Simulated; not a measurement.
# CH4F2OSi: single points with varied inputs

How do the results and run time of CH4F2OSi respond when the settings are drawn wide?

Computed with an electronic-structure code, Gaussian basis. Level: the settings change from run to run.

## (1) The relaxed structure

The structure was relaxed beforehand with PBE0-D4 in a triple-zeta def2 set.

SMILES `C[Si](O)(F)F`, 9 atoms, charge 0, spin multiplicity 1.

Atoms are counted from 1 here; the program's logs count them from 0.

Bond lengths: C1–Si2 1.831 Å, C1–H6 1.092 Å, C1–H7 1.092 Å, C1–H8 1.092 Å, Si2–O3 1.621 Å, Si2–F4 1.590 Å, Si2–F5 1.590 Å, O3–H9 0.958 Å. Angles: Si2–C1–H6 110.5°, Si2–C1–H7 110.5°, Si2–C1–H8 110.6°, H6–C1–H7 108.3°, H6–C1–H8 108.4°, H7–C1–H8 108.4°, C1–Si2–O3 109.9°, C1–Si2–F4 111.2°, C1–Si2–F5 111.2°, O3–Si2–F4 110.0°, O3–Si2–F5 110.0°, F4–Si2–F5 104.6°, Si2–O3–H9 119.7°.

## (2) SPW92/def2-SVP

Set apart from the defaults: the search for lower states set to off.

The input, in.yaml:

```yaml
crystal:
  periodic: [false, false, false]
  atoms:
    - {symbol: C, position_ang: [-1.189366, 0.338851, -0.162218]}
    - {symbol: Si, position_ang: [0.580149, -0.130659, -0.192539]}
    - {symbol: O, position_ang: [1.083436, -0.479889, 1.307965]}
    - {symbol: F, position_ang: [0.827394, -1.374009, -1.151860]}
    - {symbol: F, position_ang: [1.471942, 1.032712, -0.807868]}
    - {symbol: H, position_ang: [-1.795548, -0.480127, 0.229618]}
    - {symbol: H, position_ang: [-1.342063, 1.213251, 0.473252]}
    - {symbol: H, position_ang: [-1.540115, 0.577495, -1.168093]}
    - {symbol: H, position_ang: [1.992671, -0.743924, 1.454744]}
basis:
  gaussian: {orbitals: def2-SVP}
hamiltonian: {xc: {name: SPW92}}
scf: {lower_state_search: off}
```

The run is started by

```sh
$ dft run in.yaml --threads 4 --pin off --events-out ev --progress --plain --max-ram 10444MiB
```

Output:

```text
Functional definition: SPW92
  name "SPW92"
  cite "Dirac, Proc. Camb. Phil. Soc. 26, 376 (1930) doi:10.1017/S0305004100016108"
  cite "Slater, Phys. Rev. 81, 385 (1951) doi:10.1103/PhysRev.81.385"
  cite "Perdew & Wang, Phys. Rev. B 45, 13244 (1992) doi:10.1103/PhysRevB.45.13244"
  exchange = slater_x
  correlation = pw_c
these checks for a lower state are left out or cut short: stability, starts, cluster_reference, orbital_swaps, neighbouring_geometries, increment
1025 factors; their error is unknown
mean field evaluation 1: about -16353.0205 eV, gradient 8.1e1 eV
mean field evaluation 2: about -16330.5079 eV, gradient 1.3e2 eV
mean field evaluation 4: about -16365.4561 eV, gradient 6.7e0 eV
mean field evaluation 8: about -16365.4725 eV, gradient 1.4e-1 eV
mean field evaluation 16: about -16365.4726 eV, gradient 7.5e-6 eV
mean field -16365.47257624 eV, -601.4200242612 hartree, gradient 7.5e-6 eV, S^2 0.000000; 0 other end points of the search recorded, 0 dependent functions left out
reference -16365.47260524 eV, -601.4200253269 hartree; 25, 25 occupied and 69, 69 virtual orbitals, 1025 factors
Total energy: -16365.47260524 eV, -601.4200253269 hartree
Checks for a lower state left out: stability, starts, cluster_reference, orbital_swaps, neighbouring_geometries, increment
```

It took 0.3 s on 4 threads of AMD EPYC 7B13, shared host.

## (3) PBEsol/pcseg-2

Options: D3(BJ) with three-body dispersion, high accuracy.

in.yaml: that of step 2 with these lines changed.

```diff
@@ -13,4 +13,4 @@
 basis:
-  gaussian: {orbitals: def2-SVP}
-hamiltonian: {xc: {name: SPW92}}
-scf: {lower_state_search: off}
+  gaussian: {orbitals: pcseg-2}
+hamiltonian: {xc: {name: PBEsol}, dispersion: d3bjatm}
+accuracy: high
```

The command is unchanged.

Output:

```text
Functional definition: PBEsol
  name "PBEsol"
  cite "Perdew et al., Phys. Rev. Lett. 100, 136406 (2008) doi:10.1103/PhysRevLett.100.136406"
  cite "Perdew, Burke & Ernzerhof, Phys. Rev. Lett. 77, 3865 (1996) doi:10.1103/PhysRevLett.77.3865"
  parent pbesol
  exchange = pbesol_x
  correlation = pbesol_c
3794 factors; integrals over basis functions are off by at most 9.8e-9 eV
mean field evaluation 1: about -16400.9326 eV, gradient 9.2e1 eV
mean field evaluation 2: about -16372.0364 eV, gradient 1.5e2 eV
mean field evaluation 4: about -16415.6516 eV, gradient 1.0e1 eV
mean field evaluation 8: about -16415.8361 eV, gradient 9.9e-1 eV
mean field evaluation 16: about -16415.8378 eV, gradient 6.7e-5 eV
mean field -16415.83775651 eV, -603.2709104971 hartree, gradient 3.1e-8 eV, S^2 0.000000; 0 other end points of the search recorded, 0 dependent functions left out
reference -16415.83776110 eV, -603.2709106659 hartree; 25, 25 occupied and 185, 185 virtual orbitals, 3794 factors
Total energy: -16415.89438628 eV, -603.2729916031 hartree
```

It took 6.5 s on 4 threads of AMD EPYC 7B13, shared host; peak memory 1.1 GiB.

## (4) wB97M-V/cc-pVTZ

Options: charge +1, multiplicity 2, the search for lower states set to light.

in.yaml: that of step 3 with these lines changed.

```diff
@@ -13,4 +13,6 @@
 basis:
-  gaussian: {orbitals: pcseg-2}
-hamiltonian: {xc: {name: PBEsol}, dispersion: d3bjatm}
-accuracy: high
+  gaussian: {orbitals: cc-pVTZ}
+total_charge: 1
+magnetization: {spin_polarized: true, initial_magnetization: 1}
+hamiltonian: {xc: {name: wB97M-V}}
+scf: {lower_state_search: light}
```

Launched as before.

Output, cut to the lines that bear on the results:

```text
Functional definition: wB97M-V
  name "wB97M-V"
  cite "Mardirossian & Head-Gordon, J. Chem. Phys. 144, 214110 (2016) doi:10.1063/1.4952647"
  cite "Becke, J. Chem. Phys. 107, 8554 (1997) doi:10.1063/1.475007"
  cite "Vydrov & Van Voorhis, J. Chem. Phys. 133, 244103 (2010) doi:10.1063/1.3521275"
  # Of w^i u^j: cxij and so on, Table III.
[...]
  gx(w, u) = 1 - cx + cx01*u + cx10*w
  gss(w, u) = css00 + css04*u^4 + css10*w + css20*w^2 + css43*w^4*u^3
  gos(w, u) = cos00 + cos10*w + (cos20 + cos21*u)*w^2 + (cos60 + cos61*u)*w^6
[...]
      + integral(e_c_pw_mod_opposite_spin*gos(b97_w_opposite, b97_u_opposite)) + vv10(b, c)
1147 factors; their error is unknown
256 factors; integrals over basis functions are off by at most 8.1e-6 eV
[...]
mean field -16454.46996448 eV, -604.6906179542 hartree, gradient 2.5e-5 eV, S^2 0.756791; 4 other end points of the search recorded, 0 dependent functions left out
reference -16454.47000293 eV, -604.6906193673 hartree; 25, 24 occupied and 185, 186 virtual orbitals, 1147 factors
Total energy: -16454.47000293 eV, -604.6906193673 hartree
```

Wall time 38 s (4 threads of AMD EPYC 7B13, shared host); peak memory 1.1 GiB.

⟨S²⟩ 0.757.

## (5) B2GP-PLYP/aug-pcseg-2

This run has multiplicity 3, the search for lower states set to off.

in.yaml: that of step 4 with these lines changed.

```diff
@@ -13,6 +13,6 @@
 basis:
-  gaussian: {orbitals: cc-pVTZ}
-total_charge: 1
-magnetization: {spin_polarized: true, initial_magnetization: 1}
-hamiltonian: {xc: {name: wB97M-V}}
-scf: {lower_state_search: light}
+  gaussian: {orbitals: aug-pcseg-2}
+magnetization: {spin_polarized: true, initial_magnetization: 2}
+hamiltonian: {xc: {name: B2GP-PLYP}}
+scf: {lower_state_search: off}
+output: {forces: true}
```

Same command.

Output, cut to the lines that bear on the results:

```text
Functional definition: B2GP-PLYP
  name "B2GP-PLYP"
  cite "Karton, Tarnopolsky, Lamère, Schatz & Martin, J. Phys. Chem. A 112, 12868 (2008) doi:10.1021/jp801805p"
  cite "Becke, Phys. Rev. A 38, 3098 (1988) doi:10.1103/PhysRevA.38.3098"
  cite "Lee, Yang & Parr, Phys. Rev. B 37, 785 (1988) doi:10.1103/PhysRevB.37.785"
[...]
2053 factors; integrals over basis functions are off by at most 9.1e-4 eV
[...]
mean field -16439.39881317 eV, -604.1367633593 hartree, gradient 6.1e-6 eV, S^2 2.005132; 0 other end points of the search recorded, 0 dependent functions left out
9 core orbitals not correlated: weight in the atoms' cores, before any rotation towards them, 1.000 or more for the frozen orbitals, at most 0.000 for the correlated occupied ones
reference -16439.39892189 eV, -604.1367673547 hartree; 17, 15 occupied and 300, 302 virtual orbitals, 2053 factors
[...]
Atom 0 at    -1.189366     0.338851    -0.162218 Å, force    -6.307363     1.704354    -0.105240 eV/Å
Atom 1 at     0.580149    -0.130659    -0.192539 Å, force     6.208738    -1.708185     0.320236 eV/Å
Atom 2 at     1.083436    -0.479889     1.307965 Å, force    -1.531425     0.469459    -0.421720 eV/Å
Atom 3 at     0.827394    -1.374009    -1.151860 Å, force    -0.900184     0.588556     0.184471 eV/Å
Atom 4 at     1.471942     1.032712    -0.807868 Å, force    -1.083438    -0.096180     0.086645 eV/Å
Atom 5 at    -1.795548    -0.480127     0.229618 Å, force     0.848070    -1.231186     0.345102 eV/Å
Atom 6 at    -1.342063     1.213251     0.473252 Å, force     1.316017     0.516125     0.596201 eV/Å
Atom 7 at    -1.540115     0.577495    -1.168093 Å, force     0.971191    -0.121450    -0.963965 eV/Å
Atom 8 at     1.992671    -0.743924     1.454744 Å, force     0.478393    -0.121492    -0.041729 eV/Å
Dipole moment:     0.182442    -0.059166     0.072497 e Å
Checks for a lower state left out: starts, cluster_reference, orbital_swaps, neighbouring_geometries, increment
```

Wall time 52 s (4 threads of AMD EPYC 7B13, shared host); peak memory 2 GiB.

Largest force 6.534 eV/Å, dipole 0.98 D, ⟨S²⟩ 2.005.

## (6) wB97M-V/def2-SVPD

Options: charge +1, multiplicity 2, the search for lower states set to off.

in.yaml: that of step 5 with these lines changed.

```diff
@@ -13,5 +13,6 @@
 basis:
-  gaussian: {orbitals: aug-pcseg-2}
-magnetization: {spin_polarized: true, initial_magnetization: 2}
-hamiltonian: {xc: {name: B2GP-PLYP}}
+  gaussian: {orbitals: def2-SVPD}
+total_charge: 1
+magnetization: {spin_polarized: true, initial_magnetization: 1}
+hamiltonian: {xc: {name: wB97M-V}}
 scf: {lower_state_search: off}
```

Launched as before.

Output:

```text
Functional definition: wB97M-V
  name "wB97M-V"
  cite "Mardirossian & Head-Gordon, J. Chem. Phys. 144, 214110 (2016) doi:10.1063/1.4952647"
  cite "Becke, J. Chem. Phys. 107, 8554 (1997) doi:10.1063/1.475007"
  cite "Vydrov & Van Voorhis, J. Chem. Phys. 133, 244103 (2010) doi:10.1063/1.3521275"
  # Of w^i u^j: cxij and so on, Table III.
  parameter omega = 0.3/bohr
  parameter cx = 0.15
  parameter cx01 = 1.007
  parameter cx10 = 0.259
  parameter css00 = 0.443
  parameter css04 = -1.437
  parameter css10 = -4.535
  parameter css20 = -3.390
  parameter css43 = 4.278
  parameter cos00 = 1.000
  parameter cos10 = 1.358
  parameter cos20 = 2.924
  parameter cos21 = -8.812
  parameter cos60 = -1.390
  parameter cos61 = 9.142
  parameter b = 6.0
  parameter c = 0.01
  gx(w, u) = 1 - cx + cx01*u + cx10*w
  gss(w, u) = css00 + css04*u^4 + css10*w + css20*w^2 + css43*w^4*u^3
  gos(w, u) = cos00 + cos10*w + (cos20 + cos21*u)*w^2 + (cos60 + cos61*u)*w^6
  exchange = spin_sum(e_x_unif_sr(omega)*gx(b97_w, b97_u_x)) + cx*exact_x_sr(omega) + exact_x_lr(omega)
  correlation = spin_sum(e_c_pw_mod_same_spin*gss(b97_w, b97_u_same))
      + integral(e_c_pw_mod_opposite_spin*gos(b97_w_opposite, b97_u_opposite)) + vv10(b, c)
these checks for a lower state are left out or cut short: stability, starts, cluster_reference, orbital_swaps, neighbouring_geometries, increment
1217 factors; their error is unknown
502 factors; integrals over basis functions are off by at most 1.4e-5 eV
mean field evaluation 1: about -16430.6688 eV, gradient 5.8e1 eV
mean field evaluation 2: about -16428.0542 eV, gradient 6.7e1 eV
mean field evaluation 4: about -16441.6261 eV, gradient 1.5e0 eV
mean field evaluation 8: about -16441.6423 eV, gradient 9.3e-2 eV
mean field evaluation 16: about -16441.6858 eV, gradient 1.2e-2 eV
mean field evaluation 32: about -16441.7292 eV, gradient 2.1e-6 eV
mean field -16441.72921622 eV, -604.2224040919 hartree, gradient 2.2e-6 eV, S^2 0.756404; 0 other end points of the search recorded, 0 dependent functions left out
the calculation of the forces begins
reference -16441.72927514 eV, -604.2224062570 hartree; 25, 24 occupied and 120, 121 virtual orbitals, 1217 factors
Total energy: -16441.72927514 eV, -604.2224062570 hartree
Atom 0 at    -1.189366     0.338851    -0.162218 Å, force    -3.418857     1.510758    -0.011823 eV/Å
Atom 1 at     0.580149    -0.130659    -0.192539 Å, force     2.609533    -0.678486    -1.089253 eV/Å
Atom 2 at     1.083436    -0.479889     1.307965 Å, force    -1.093381    -0.543275     0.843284 eV/Å
Atom 3 at     0.827394    -1.374009    -1.151860 Å, force    -0.590912    -0.419705    -0.138013 eV/Å
Atom 4 at     1.471942     1.032712    -0.807868 Å, force    -0.270258     0.556812    -0.004582 eV/Å
Atom 5 at    -1.795548    -0.480127     0.229618 Å, force     0.552352    -1.087383     0.374867 eV/Å
Atom 6 at    -1.342063     1.213251     0.473252 Å, force     0.610105     0.393060     0.321951 eV/Å
Atom 7 at    -1.540115     0.577495    -1.168093 Å, force     0.570288     0.016227    -0.648638 eV/Å
Atom 8 at     1.992671    -0.743924     1.454744 Å, force     1.031129     0.251994     0.352207 eV/Å
Dipole moment:    -0.657762     0.098627     0.449730 e Å
Checks for a lower state left out: stability, starts, cluster_reference, orbital_swaps, neighbouring_geometries, increment
```

Run time: 9.5 s. Hardware: 4 threads of AMD EPYC 7B13, shared host; peak memory 0.57 GiB.

Largest force 3.738 eV/Å, ⟨S²⟩ 0.756.

[end of part 1 of 2]
